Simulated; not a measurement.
# CN2O: a relaxation, part 2 of 3

The task: find the equilibrium cell of CN2O.

DFT PBE+D3(BJ), scalar-relativistic, plane waves, PAW. Earlier steps stand in the parts before.

### Step 3. Full relaxation

The input, input.yaml:

```yaml
crystal:
  lattice:
    - [5.935164, 0.0, 0.0]
    - [0.0, 5.935164, 0.0]
    - [0.0, 0.0, 4.778045]
  atoms:
    - { symbol: C, position: [0.0, 0.5, 0.313356] }
    - { symbol: C, position: [0.5, 0.0, 0.686644] }
    - { symbol: "N", position: [0.857356, 0.642644, 0.195438], spin: 0.62 }
    - { symbol: "N", position: [0.642644, 0.142644, 0.804562], spin: 0.62 }
    - { symbol: "N", position: [0.142644, 0.357356, 0.195438], spin: 0.62 }
    - { symbol: "N", position: [0.357356, 0.857356, 0.804562], spin: 0.62 }
    - { symbol: O, position: [0.0, 0.5, 0.588705], spin: -0.26 }
    - { symbol: O, position: [0.5, 0.0, 0.411295], spin: -0.26 }
basis:
  ecutwfc: 420
kpoints:
  mp_grid: { grid: [6, 6, 8] }
hamiltonian:
  xc: pbe
  dispersion: d3bj
scf:
  occupations: { method: gaussian, width: 0.02 }
output:
  forces: true
  stress: true
  eigenvalues: true
  populations: true
  write_density: true
  write_potential: true
  elf: true
  volumetric_format: npy
magnetization:
  spin_polarized: true
relax:
  adjacent_minimum: "off"
  f_tol: 0.005
  max_steps: 80
  cell: { stress_tol: 0.05 }
```

Started as:

```
$ dft run input.yaml --threads 4 --pin off --max-ram 9216MiB --backend cpu --events-out ev --progress --plain --runs-dir out
```

What it wrote:

```text
Warning: RAYON_NUM_THREADS=4 ignored (pool sized by the plan → 4); use --threads N
Engine: dft, aarch64-unknown-linux-gnu
Pseudopotentials: kind: paw
Pseudopotential: C, paw, valence charge 4, recommended cutoff 420 eV (normal), C.paw
Pseudopotential: N, paw, valence charge 5, recommended cutoff 420 eV (normal), N.paw
Pseudopotential: O, paw, valence charge 6, recommended cutoff 420 eV (normal), O.paw
Functional definition: PBE
  parameter kappa = 0.804
  parameter beta = 0.06672455060314922
  exchange = pbe_x(kappa = kappa, mu = beta*pi^2/3)
  correlation = pbe_c(beta = beta)
Crystal: 8 atoms, lattice volume = 168.312 Å³
Basis set: ecut = 420 eV, 3247 PW (Γ), exchange–correlation on 80×80×64 points (8 copies of the dense FFT grid, shifted against one another)
Bands: 30, of which v1, the nominal top of the filled ones, is band 20 counted from 1 (19 counted from 0)
Symmetry: 8 space group operations
Space group: P-421m (ITA 113), of the structure as read, at distance tolerance 5.5e-5 Å
Magnetic group: BNS 113.267 (UNI 927), of the structure as read, at distance tolerance 5.5e-5 Å
k-points: 50 of 288 (time reversal used)
Non-local potential: C, projectors of the file, l = 0: 2, l = 1: 2, l = 2: 1
Non-local potential: N, projectors of the file, l = 0: 2, l = 1: 2, l = 2: 1
Non-local potential: O, projectors of the file, l = 0: 2, l = 1: 2, l = 2: 1
PAW form: soft (Blöchl's): semilocal exchange-correlation on the pseudo side does not see the compensation charge
PAW one-centre angular grid: C, 110 points (default); XC on 64 Gauss nodes
PAW one-centre angular grid: N, 110 points (default); XC on 64 Gauss nodes
PAW one-centre angular grid: O, 110 points (default); XC on 64 Gauss nodes
Initial density: superposition of atomic densities (chi_scale 0.1, normalization cell, long waves kept (reshape's long-wave potential 0.10 eV rms))
Starting moments: Σ|m| = 3 μB on 6 of 8 sites
Initial wavefunctions: pseudopotential atomic-orbital guess
Functional: x = pbe(κ = 0.804, μ = 0.2195149727645171), c = pbe(β = 0.06672455060314922)
SCF iter   1: F=—  HF=-3157.010395 eV  |F-HF|=—  |Δ(HF+E_count)|=         —  Δρ=4.47e-2 (↑4.35e-2 ↓4.47e-2)  dr2=6.82e0  dr2_m=7.36e-1  M=3.149 μB ∫|m|=4.193 μB  β_m=0.30  ethr=3.10e-3  ⟨swp⟩=6.4  Hψ=13328  notcnv=0
preconditioner: auto → none  [metal: Δε(μ)=0.002 eV  Ē_g=13.004 eV  σ=0.020 eV  W_gap=0.06  n_scr=30 (ndim 8)  ℏωp=18.1 eV  f_vac=0.255  D(μ)=17.75/eV (n_scr^D=238)  sad-step TF]
SCF iter   2: F=—  HF=-3156.494013 eV  |F-HF|=—  |Δ(HF+E_count)|=   5.16e-1  Δρ=4.03e-2 (↑3.36e-2 ↓4.03e-2)  dr2=3.50e0  dr2_m=6.81e-1  M=4.000 μB ∫|m|=4.620 μB  β_m=0.30  ethr=3.10e-3  ⟨swp⟩=2.5  Hψ=5938  notcnv=0  defer=485
preconditioner: auto → Resta (q_TF=auto, 2.147 Å⁻¹)  ε∞=2.9  [insulator: Δε(μ)=0.124 eV  Ē_g=13.004 eV  σ=0.020 eV  W_gap=1.00  n_scr=30 (ndim 8)  ℏωp=18.1 eV  f_vac=0.253  D(μ)=0.00/eV (n_scr^D=0)  ε∞_Penn≈2.9]
spin=Collinear: Resta preconditioning applied to the charge; magnetization (m = ρ↑ − ρ↓) channel mixes plain (no charge-response kernel on spin).
SCF iter   3: F=—  HF=-3156.191847 eV  |F-HF|=—  |Δ(HF+E_count)|=   3.02e-1  Δρ=2.65e-2 (↑2.65e-2 ↓2.62e-2)  dr2=1.62e0  dr2_m=4.70e-1  M=4.000 μB ∫|m|=4.928 μB  β_m=0.30  ethr=3.10e-3  ⟨swp⟩=2.5  Hψ=4729  notcnv=0  defer=485
SCF iter   4: F=—  HF=-3155.902792 eV  |F-HF|=—  |Δ(HF+E_count)|=   2.89e-1  Δρ=1.51e-2 (↑1.51e-2 ↓1.36e-2)  dr2=1.93e-1  dr2_m=2.73e-1  M=4.000 μB ∫|m|=5.008 μB  β_m=0.30  ethr=3.10e-3  ⟨swp⟩=2.8  Hψ=6185  notcnv=0  defer=465
SCF iter   5: F=—  HF=-3155.995367 eV  |F-HF|=—  |Δ(HF+E_count)|=   9.26e-2  Δρ=1.14e-2 (↑9.99e-3 ↓1.14e-2)  dr2=2.87e-2  dr2_m=1.69e-1  M=4.000 μB ∫|m|=5.134 μB  β_m=1.00  ethr=4.82e-4  ⟨swp⟩=2.7  Hψ=4668  notcnv=0  defer=465
SCF iter   6: F=—  HF=-3156.142686 eV  |F-HF|=—  |Δ(HF+E_count)|=   1.47e-1  Δρ=6.13e-3 (↑6.13e-3 ↓4.76e-3)  dr2=7.68e-3  dr2_m=4.34e-2  M=4.000 μB ∫|m|=5.536 μB  β_m=1.00  ethr=7.19e-5  ⟨swp⟩=3.0  Hψ=5512  notcnv=0  defer=465
SCF iter   7: F=—  HF=-3156.180638 eV  |F-HF|=—  |Δ(HF+E_count)|=   3.80e-2  Δρ=4.91e-3 (↑4.91e-3 ↓2.19e-3)  dr2=1.46e-2  dr2_m=1.78e-2  M=4.000 μB ∫|m|=5.774 μB  β_m=1.00  ethr=1.92e-5  ⟨swp⟩=2.5  Hψ=6365  notcnv=0  defer=465
SCF iter   8: F=—  HF=-3156.206957 eV  |F-HF|=—  |Δ(HF+E_count)|=   2.63e-2  Δρ=3.31e-3 (↑2.78e-3 ↓3.31e-3)  dr2=5.08e-2  dr2_m=5.20e-4  M=4.000 μB ∫|m|=5.792 μB  β_m=0.30  ethr=1.92e-5  ⟨swp⟩=2.5  Hψ=5710  notcnv=0  defer=465
Mixer restart at iter 8: flushing history
spin-set hold released at iteration 8 (site moments contracting): the magnetisation degrees of freedom join the quasi-Newton model from the next iteration; the mixer history was flushed
SCF iter   9: F=—  HF=-3156.219942 eV  |F-HF|=—  |Δ(HF+E_count)|=   1.30e-2  Δρ=3.52e-3 (↑3.52e-3 ↓1.35e-3)  dr2=1.78e-2  dr2_m=7.43e-3  M=4.000 μB ∫|m|=5.928 μB  β_m=0.29  ethr=1.92e-5  ⟨swp⟩=2.5  Hψ=5293  notcnv=0  defer=465
SCF iter  10: F=—  HF=-3156.226160 eV  |F-HF|=—  |Δ(HF+E_count)|=   6.22e-3  Δρ=1.76e-3 (↑1.53e-3 ↓1.76e-3)  dr2=4.22e-4  dr2_m=3.99e-3  M=4.000 μB ∫|m|=5.919 μB  β_m=0.12  ethr=1.92e-5  ⟨swp⟩=2.1  Hψ=4738  notcnv=0  defer=465
SCF iter  11: F=—  HF=-3156.232471 eV  |F-HF|=—  |Δ(HF+E_count)|=   6.31e-3  Δρ=1.60e-3 (↑1.39e-3 ↓1.60e-3)  dr2=2.54e-4  dr2_m=3.36e-3  M=4.000 μB ∫|m|=5.947 μB  β_m=0.19  ethr=1.05e-6  ⟨swp⟩=2.0  Hψ=4839  notcnv=0  defer=465
SCF iter  12: F=—  HF=-3156.241405 eV  |F-HF|=—  |Δ(HF+E_count)|=   8.93e-3  Δρ=1.19e-3 (↑9.28e-4 ↓1.19e-3)  dr2=1.31e-4  dr2_m=1.69e-3  M=4.000 μB ∫|m|=6.010 μB  β_m=0.43  ethr=6.34e-7  ⟨swp⟩=2.5  Hψ=5435  notcnv=0  defer=465
SCF iter  13: F=—  HF=-3156.247243 eV  |F-HF|=—  |Δ(HF+E_count)|=   5.84e-3  Δρ=1.25e-4 (↑7.14e-5 ↓1.25e-4)  dr2=3.08e-5  dr2_m=7.62e-6  M=4.000 μB ∫|m|=6.137 μB  β_m=0.63  ethr=3.28e-7  ⟨swp⟩=3.0  Hψ=6808  notcnv=0  defer=465
SCF iter  14: F=—  HF=-3156.247243 eV  |F-HF|=—  |Δ(HF+E_count)|=   5.53e-7  Δρ=5.21e-5 (↑3.85e-5 ↓5.21e-5)  dr2=4.30e-6  dr2_m=2.11e-6  M=4.000 μB ∫|m|=6.134 μB  β_m=0.82  ethr=7.69e-8  ⟨swp⟩=2.1  Hψ=4201  notcnv=0  defer=465
SCF iter  15: F=—  HF=-3156.247247 eV  |F-HF|=—  |Δ(HF+E_count)|=   3.65e-6  Δρ=1.63e-5 (↑1.04e-5 ↓1.63e-5)  dr2=6.12e-7  dr2_m=1.79e-7  M=4.000 μB ∫|m|=6.135 μB  β_m=0.87  ethr=1.08e-8  ⟨swp⟩=2.4  Hψ=4746  notcnv=0  defer=465
SCF iter  16: F=—  HF=-3156.247247 eV  |F-HF|=—  |Δ(HF+E_count)|=   2.17e-7  Δρ=5.66e-6 (↑5.59e-6 ↓5.66e-6)  dr2=1.20e-7  dr2_m=1.84e-8  M=4.000 μB ∫|m|=6.135 μB  β_m=0.83  ethr=1.53e-9  ⟨swp⟩=2.0  Hψ=4483  notcnv=0  defer=465
SCF iter  17: F=-3156.247247 eV  HF=-3156.247247 eV  |F-HF|=2.42e-9  |Δ(HF+E_count)|=   7.92e-9  Δρ=1.46e-6 (↑1.46e-6 ↓1.32e-6)  dr2=8.17e-9  dr2_m=1.01e-9  M=4.000 μB ∫|m|=6.135 μB  ethr=2.50e-10  ⟨swp⟩=15.4  Hψ=21209  notcnv=0
SCF 1 converged in 17 iterations: F = -3156.247247 eV  dr2 = 8.17e-9
relax step   1: F+E_penalty+E_count = -3156.24724705 eV  Δ(F+E_penalty+E_count) = +0.000e0 eV  max|allowed force component| = 4.576e-1 eV/Å  Δτ_max = 0.0000 Å  P = -0.978 GPa  Ω = 168.312 Å³  (17 SCF iters, dr2 threshold 1.00e-7 eV, accepted)
[... from here on, the SCF cycles and remarks between the steps are left out, and one step in 5 is shown ...]
relax step   2: F+E_penalty+E_count = -3156.30251541 eV  Δ(F+E_penalty+E_count) = -5.527e-2 eV  max|allowed force component| = 2.136e-1 eV/Å  Δτ_max = 0.1939 Å  P = -0.481 GPa  Ω = 163.653 Å³  energy of the carried Pulay correction = +1.236e-2 eV  (10 SCF iters, dr2 threshold 8.00e-7 eV, accepted)
relax step   5: F+E_penalty+E_count = -3156.32782921 eV  Δ(F+E_penalty+E_count) = -3.469e-3 eV  max|allowed force component| = 2.703e-2 eV/Å  Δτ_max = 0.0204 Å  P = +0.017 GPa  Ω = 158.005 Å³  energy of the carried Pulay correction = +2.782e-2 eV  (10 SCF iters, dr2 threshold 7.69e-8 eV, accepted)
relax step  10: F+E_penalty+E_count = -3156.34611192 eV  Δ(F+E_penalty+E_count) = -7.163e-4 eV  max|allowed force component| = 4.788e-3 eV/Å  Δτ_max = 0.0044 Å  P = +0.006 GPa  Ω = 152.766 Å³  energy of the carried Pulay correction = +4.264e-2 eV  (10 SCF iters, accepted)
relax step  15: F+E_penalty+E_count = -3156.36337355 eV  Δ(F+E_penalty+E_count) = -2.027e-2 eV  max|allowed force component| = 4.998e-2 eV/Å  Δτ_max = 0.0354 Å  P = -0.170 GPa  Ω = 143.878 Å³  energy of the carried Pulay correction = +2.559e-2 eV  (9 SCF iters, dr2 threshold 1.92e-7 eV, accepted)
relax step  20: F+E_penalty+E_count = -3157.12122544 eV  Δ(F+E_penalty+E_count) = -4.708e-1 eV  max|allowed force component| = 1.041e0 eV/Å  Δτ_max = 0.1074 Å  P = +1.057 GPa  Ω = 96.713 Å³  energy of the carried Pulay correction = +1.161e-1 eV  (11 SCF iters, dr2 threshold 8.00e-7 eV, accepted)
relax step  25: F+E_penalty+E_count = -3157.99844794 eV  Δ(F+E_penalty+E_count) = -4.644e-2 eV  max|allowed force component| = 8.673e-1 eV/Å  Δτ_max = 0.0654 Å  P = -1.429 GPa  Ω = 83.826 Å³  energy of the carried Pulay correction = +1.312e-1 eV  (11 SCF iters, dr2 threshold 8.00e-7 eV, accepted)
relax step  30: F+E_penalty+E_count = -3163.30936371 eV  Δ(F+E_penalty+E_count) = +9.957e-2 eV  max|allowed force component| = 7.063e0 eV/Å  Δτ_max = 0.1943 Å  P = +7.502 GPa  Ω = 115.512 Å³  energy of the carried Pulay correction = +1.003e-1 eV  (9 SCF iters, dr2 threshold 8.00e-7 eV, rejected (line search))
relax step  35: F+E_penalty+E_count = -3164.07584744 eV  Δ(F+E_penalty+E_count) = -2.563e-3 eV  max|allowed force component| = 1.170e-1 eV/Å  Δτ_max = 0.0319 Å  P = +0.159 GPa  Ω = 121.519 Å³  energy of the carried Pulay correction = +8.570e-2 eV  (9 SCF iters, dr2 threshold 5.02e-7 eV, accepted)
relax step  40: F+E_penalty+E_count = -3164.11839347 eV  Δ(F+E_penalty+E_count) = -3.847e-2 eV  max|allowed force component| = 2.674e-2 eV/Å  Δτ_max = 0.0407 Å  P = +0.425 GPa  Ω = 122.638 Å³  energy of the carried Pulay correction = +1.590e-2 eV  (9 SCF iters, dr2 threshold 8.00e-7 eV, accepted)
relax step  45: F+E_penalty+E_count = -3164.11737706 eV  Δ(F+E_penalty+E_count) = -2.607e-4 eV  max|allowed force component| = 3.033e-3 eV/Å  Δτ_max = 0.0020 Å  P = -0.001 GPa  Ω = 125.069 Å³  energy of the carried Pulay correction = +8.394e-3 eV  (6 SCF iters, dr2 threshold 2.70e-8 eV, accepted)
relax step  50: F+E_penalty+E_count = -3164.13979441 eV  Δ(F+E_penalty+E_count) = -2.554e-4 eV  max|allowed force component| = 4.151e-3 eV/Å  Δτ_max = 0.0013 Å  P = -0.004 GPa  Ω = 124.117 Å³  energy of the carried Pulay correction = +5.777e-3 eV  (7 SCF iters, dr2 threshold 1.03e-7 eV, accepted)
relax step  55: F+E_penalty+E_count = -3164.14999577 eV  Δ(F+E_penalty+E_count) = -1.378e-4 eV  max|allowed force component| = 7.306e-3 eV/Å  Δτ_max = 0.0012 Å  P = +0.007 GPa  Ω = 123.442 Å³  energy of the carried Pulay correction = +4.132e-3 eV  (6 SCF iters, dr2 threshold 3.69e-8 eV, accepted)
relax step  60: F+E_penalty+E_count = -3164.15408820 eV  Δ(F+E_penalty+E_count) = +4.624e-4 eV  max|allowed force component| = 2.047e-3 eV/Å  Δτ_max = 0.0021 Å  P = -0.008 GPa  Ω = 123.004 Å³  energy of the carried Pulay correction = +2.677e-3 eV  (6 SCF iters, dr2 threshold 1.00e-8 eV, accepted)
relax step  65: F+E_penalty+E_count = -3164.15442452 eV  Δ(F+E_penalty+E_count) = +1.108e-3 eV  max|allowed force component| = 1.491e-3 eV/Å  Δτ_max = 0.0000 Å  P = -0.014 GPa  Ω = 122.692 Å³  stress off target by 6.23e-2 GPa  SCF on the basis re-selected at this cell (its energy is not comparable with the rows above)  (6 SCF iters)
relax step  68: F+E_penalty+E_count = -3164.15468962 eV  Δ(F+E_penalty+E_count) = +1.292e-3 eV  max|allowed force component| = 1.318e-3 eV/Å  Δτ_max = 0.0000 Å  P = -0.007 GPa  Ω = 122.467 Å³  stress off target by 4.49e-2 GPa  SCF on the basis re-selected at this cell (its energy is not comparable with the rows above)  (6 SCF iters)
[... 1 line left out ...]
SCF converged after 6 iterations
Magnetization: 0.0000 μB (20.0000 up, 20.0000 down)
Absolute magnetization: 0.0000 μB (∫|ρ↑−ρ↓|, with the PAW one-centre terms)
Spin contamination: 0.0000 ħ² per cell (⟨S²⟩ above its minimum at these occupations)
Per-site moments (μB) at R_I (Å): [(3.2262098793603525e-9, 0.49434052210248736), (3.2262098936112603e-9, 0.4943405221024875), (-4.2818771460552005e-10, 0.5428196034502656), (-4.2818769979852376e-10, 0.5428196034502657), (-4.2818771591423186e-10, 0.5428196034502656), (-4.2818770594309737e-10, 0.5428196034502657), (-6.239156501755196e-9, 0.49434052210248736), (-6.239156499311041e-9, 0.4943405221024875)]
Free energy (F): -3164.154690 eV
Harris-Foulkes:  -3164.154690 eV  (|F-HF|=1.40e-10)
Internal energy: -3164.154690 eV  (E = F + TS)
E sigma→0 (E₀):  -3164.154690 eV
Fermi energy:    0.566583 eV
--- Per-component energies (eV) ---
  E_band       = -346.497230
  E_kinetic    = 1034.504675
  E_local      = -2932.092967  (includes V_loc(G=0)·N_el)
  E_nonlocal   = 339.004018
  E_hartree    = 984.297353
  E_xc         = -473.089326
  E_vxc        = -597.378880  (∫ρ·V_xc dr)
  E_paw        = -1021.579562  (= ΣΔE_a)
  E_vpaw       = -159.134123  (= ΣTr[D̂ρ^β])
  E_aug_tail   = 0.005256  (compensation charges beyond the density's cutoff)
  E_ewald      = -1094.631242
  E_disp       = -0.572895  (pairwise vdW)
  E_smearing   = -0.000000  (= −TS)
  E_closure    = 0.000000  (closes the sum)
  Σ components = -3164.154690   (vs F -3164.154690, Δ=0.00e0)
--- Forces (eV/Å), atoms counted from 1 ---
  atom   1  C      0.00000000     0.00000000     0.00131810
  atom   2  C      0.00000000     0.00000000    -0.00131810
  atom   3  N      0.00039159    -0.00039159    -0.00076992
  atom   4  N     -0.00039159    -0.00039159     0.00076992
  atom   5  N     -0.00039159     0.00039159    -0.00076992
  atom   6  N      0.00039159     0.00039159     0.00076992
  atom   7  O      0.00000000     0.00000000     0.00034989
  atom   8  O      0.00000000     0.00000000    -0.00034989
  max |Σ_I F_I| component: 2.48e-17 eV/Å
--- Stress (GPa, compression-positive) ---
       -0.033426      -0.000000      -0.000000
       -0.000000      -0.033426      -0.000000
       -0.000000      -0.000000       0.044898
  P = ⅓ Tr σ = -0.0073 GPa (-0.073 kbar)
--- Band table (eV; the first three rows and the last of 100) ---
[... 4 lines left out ...]
--- Relaxed structure (60 steps of the walk, 54 accepted, 8 SCFs on fresh bases) ---
  F+E_penalty+E_count = -3164.15468962 eV   max|allowed force component| = 1.318e-3 eV/Å   (the final SCF, on the basis selected at the relaxed cell)
  cell:  # Å, volume = 122.4672 Å³
    - [4.4160387713918166, 2.2773371642294715e-33, 0.0]
    - [2.070306512935883e-34, 4.4160387713918166, 6.74661134902981e-32]
    - [0.0, 5.431292652262874e-32, 6.279921005387924]
  atoms:
    - { symbol: C, position: [9.63607148827057e-19, 0.5, 0.36150471588873717] }
    - { symbol: C, position: [0.5, 4.79475546923341e-20, 0.6384952841112633] }
    - { symbol: N, position: [0.8946453522603873, 0.6053546477396121, 0.1675803296516823] }
    - { symbol: N, position: [0.6053546477396121, 0.10535464773961233, 0.8324196703483184] }
    - { symbol: N, position: [0.10535464773961228, 0.3946453522603879, 0.1675803296516823] }
    - { symbol: N, position: [0.3946453522603879, 0.8946453522603873, 0.8324196703483184] }
    - { symbol: O, position: [9.63607148827057e-19, 0.5, 0.552335343324149] }
    - { symbol: O, position: [0.5, 4.794755469231337e-20, 0.4476646566758514] }
--- Löwdin populations: 8 sites ---
  site symbol       q [e]    m [muB]
     0      C      3.3983     0.0000
     1      C      3.3983     0.0000
     2      N      4.9699    -0.0000
     3      N      4.9699    -0.0000
     4      N      4.9699    -0.0000
     5      N      4.9699    -0.0000
     6      O      6.3474    -0.0000
     7      O      6.3474    -0.0000
  spilling = 0.015730 (of n_electrons = 40.000000)
```

It took 15 min on 4 threads of Arm Neoverse V2, shared host; peak memory 0.71 GiB.

Relaxation path:

| step | energy from step 1 (eV/cell) | largest force component (eV/Å) | pressure (GPa) | volume (Å³) |
| --- | --- | --- | --- | --- |
| 1 | 0.0000 | 0.4576 | -0.98 | 168.31 |
| 2 | -0.0553 | 0.2136 | -0.48 | 163.65 |
| 3 | -0.0767 | 0.0158 | 0.09 | 157.99 |
| 4 | -0.0771 | 0.0248 | 0.03 | 158.81 |
| 5 | -0.0806 | 0.0270 | 0.02 | 158.00 |
| 6 | -0.0904 | 0.0290 | 0.04 | 155.30 |
| 7 | -0.0955 | 0.0167 | 0.02 | 153.84 |
| 8 | -0.0981 | 0.0249 | 0.02 | 152.98 |
| 9 | -0.0988 | 0.1035 | -0.21 | 152.40 |
| 10 | -0.0989 | 0.0048 | 0.01 | 152.77 |
| 11 | -0.1002 | 0.0088 | -0.02 | 152.29 |
| 12 | -0.0997 | 0.0025 | -0.01 | 152.47 |
| 13 | -0.0774 | 0.0014 | -0.27 | 152.47 |
| 14 | -0.0959 | 0.0554 | 0.00 | 148.49 |
| 15 | -0.1161 | 0.0500 | -0.17 | 143.88 |
| 16 | -0.1303 | 0.2639 | 0.68 | 140.05 |
| 17 | -0.1499 | 0.0991 | 0.35 | 135.25 |
| 18 | -0.2080 | 0.3686 | -0.03 | 122.74 |
| 19 | -0.4032 | 0.7727 | 0.16 | 110.12 |
| 20 | -0.8740 | 1.0413 | 1.06 | 96.71 |
| 21 | -1.4278 | 1.1571 | -0.27 | 85.19 |
| 22 | -1.5341 | 1.3584 | 9.73 | 74.12 |
| 23 | -1.3458 | 3.5259 | -6.43 | 87.12 |
| 24 | -1.7048 | 0.6110 | 0.06 | 80.36 |
| 25 | -1.7512 | 0.8673 | -1.43 | 83.83 |
| 26 | -2.0139 | 1.8127 | -4.10 | 91.38 |
| 27 | -3.3467 | 4.5842 | -6.06 | 100.74 |
| 28 | -6.0250 | 4.5104 | -6.05 | 109.05 |
| 29 | -7.1617 | 2.6855 | 0.43 | 118.16 |
| 30 | -7.0621 | 7.0629 | 7.50 | 115.51 |
| 31 | -7.5643 | 1.4652 | -1.12 | 115.35 |
| 32 | -7.7231 | 1.0569 | 1.94 | 115.07 |
| 33 | -7.8119 | 0.5248 | 0.77 | 114.35 |
| 34 | -7.8260 | 0.0345 | 0.17 | 117.69 |
| 35 | -7.8286 | 0.1170 | 0.16 | 121.52 |
| 36 | -7.8263 | 0.1179 | 0.13 | 124.28 |
| 37 | -7.8226 | 0.0844 | -0.05 | 126.57 |
| 38 | -7.8228 | 0.0025 | 0.00 | 126.49 |
| 39 | -7.8327 | 0.0300 | 0.28 | 126.49 |
| 40 | -7.8711 | 0.0267 | 0.43 | 122.64 |
| 41 | -7.8444 | 0.3271 | 0.30 | 127.88 |
| 42 | -7.8668 | 0.0555 | 0.03 | 125.66 |
| 43 | -7.8681 | 0.0165 | -0.06 | 125.53 |
| 44 | -7.8699 | 0.0208 | 0.02 | 125.14 |
| 45 | -7.8701 | 0.0030 | 0.00 | 125.07 |
| 46 | -7.8761 | 0.0119 | 0.06 | 125.07 |
| 47 | -7.8887 | 0.0501 | 0.03 | 124.09 |
| 48 | -7.8921 | 0.0612 | 0.12 | 124.21 |
| 49 | -7.8923 | 0.0406 | 0.01 | 124.16 |
| 50 | -7.8925 | 0.0042 | 0.00 | 124.12 |
| 51 | -7.8936 | 0.0083 | 0.00 | 124.12 |
| 52 | -7.9052 | 0.0573 | 0.24 | 122.60 |
| 53 | -7.8982 | 0.1359 | 0.10 | 123.26 |
| 54 | -7.9026 | 0.0243 | -0.04 | 123.47 |
| 55 | -7.9027 | 0.0073 | 0.01 | 123.44 |
| 56 | -7.9028 | 0.0001 | 0.00 | 123.42 |
| 57 | -7.9020 | 0.0026 | -0.01 | 123.42 |
| 58 | -7.9074 | 0.0228 | 0.09 | 122.80 |
| 59 | -7.9073 | 0.0065 | 0.03 | 122.88 |
| 60 | -7.9068 | 0.0020 | -0.01 | 123.00 |
| 61 | -7.9056 | 0.0034 | -0.02 | 123.00 |
| 62 | -7.9088 | 0.0235 | 0.08 | 122.54 |
| 63 | -7.9079 | 0.0117 | -0.03 | 122.78 |
| 64 | -7.9083 | 0.0008 | 0.00 | 122.69 |
| 65 | -7.9072 | 0.0015 | -0.01 | 122.69 |
| 66 | -7.9082 | 0.0022 | -0.01 | 122.58 |
| 67 | -7.9087 | 0.0010 | 0.00 | 122.47 |
| 68 | -7.9074 | 0.0013 | -0.01 | 122.47 |

Step 1 is the start. Steps 13, 39, 46, 51, 57, 61, 65, 68 each repeat the geometry before them on a plane-wave basis chosen anew, so the energy can jump there without any move. Steps 9, 11, 23, 30, 41, 53 were tried and not accepted. The walk judges its steps with a correction for the finite basis (Pulay term) that this column leaves out, so accepted steps can climb here and lower ones be refused.

|  | before | after | change |
| --- | --- | --- | --- |
| a (Å) | 5.935 | 4.416 | -25.6 % |
| b (Å) | 5.935 | 4.416 | -25.6 % |
| c (Å) | 4.778 | 6.280 | +31.4 % |
| volume (Å³/atom) | 21.04 | 15.31 | -27.2 % |
| shortest distance (Å) | 1.316 | 1.198 | -8.9 % |
| space group (0.01 Å) | P-42_1m | P-42_1m | same |

Forces and stress were held to the start's 8 operations: a distortion of lower symmetry was not tested.

By site:

```
atom  Löwdin electrons
  C1              3.40
  C2              3.40
  N3              4.97
  N4              4.97
  N5              4.97
  N6              4.97
  O7              6.35
  O8              6.35
```

The Löwdin counts miss 0.63 of the 40 electrons, which the atomic orbitals do not span, so they are no charges.

Density in a lattice plane of the grid's cell (edges 4.42 and 6.28 Å, at 0.000 of the third edge), which holds C and O.

Ten even steps from '0' (0.00 e/Å³) to '9' (7.31 e/Å³):
```
0000000000000000
0000011111110000
0000012333210000
0000012333210000
0000011222110000
0000001222100000
0000001222100000
0000001232100000
0000001343100000
0000002575200000
0000003898300000
0000002575200000
0000000121000000
0000000000000000
0000000000000000
0000000000000000
0000000000000000
0000000000000000
0000000000000000
0000000000000000
```
Columns run along the first of these edges and rows up along the second, over one cell in 16 and 20 even steps from the bottom left corner. Atoms in the plane (fractional): C at (0.50, 0.64), O at (0.50, 0.45).

ELF in the same plane.

Values, 12 rows by 8 columns:
```
0.00 0.26 0.77 0.73 0.62 0.73 0.77 0.26
0.01 0.33 0.69 0.58 0.80 0.58 0.69 0.33
0.00 0.13 0.54 0.72 0.50 0.72 0.54 0.13
0.00 0.03 0.34 0.64 0.12 0.64 0.34 0.03
0.00 0.01 0.23 0.64 0.55 0.64 0.23 0.01
0.00 0.02 0.39 0.74 0.53 0.74 0.39 0.02
0.00 0.03 0.57 0.85 0.59 0.85 0.57 0.03
0.00 0.01 0.29 0.77 0.84 0.77 0.29 0.01
0.00 0.00 0.01 0.18 0.37 0.18 0.01 0.00
0.01 0.01 0.00 0.00 0.00 0.00 0.00 0.01
0.00 0.01 0.01 0.01 0.01 0.01 0.01 0.01
0.00 0.02 0.28 0.31 0.11 0.31 0.28 0.02
```
Columns run along the first of these edges and rows up along the second, over one cell in 8 and 12 even steps from the bottom left corner. Atoms in the plane (fractional): C at (0.50, 0.64), O at (0.50, 0.45).

Both are smooth fields of the valence electrons: close to the nuclei they are not physical.

Maxima of ELF outside the ion cores: 0.96 beside N, off the lines to its neighbours, 0.9 Å from N; 0.90 between the atoms, 0.7 Å from N; 0.90 beside O, off the lines to its neighbours, 0.7 Å from O.

(Part 2 of 3 ends here.)
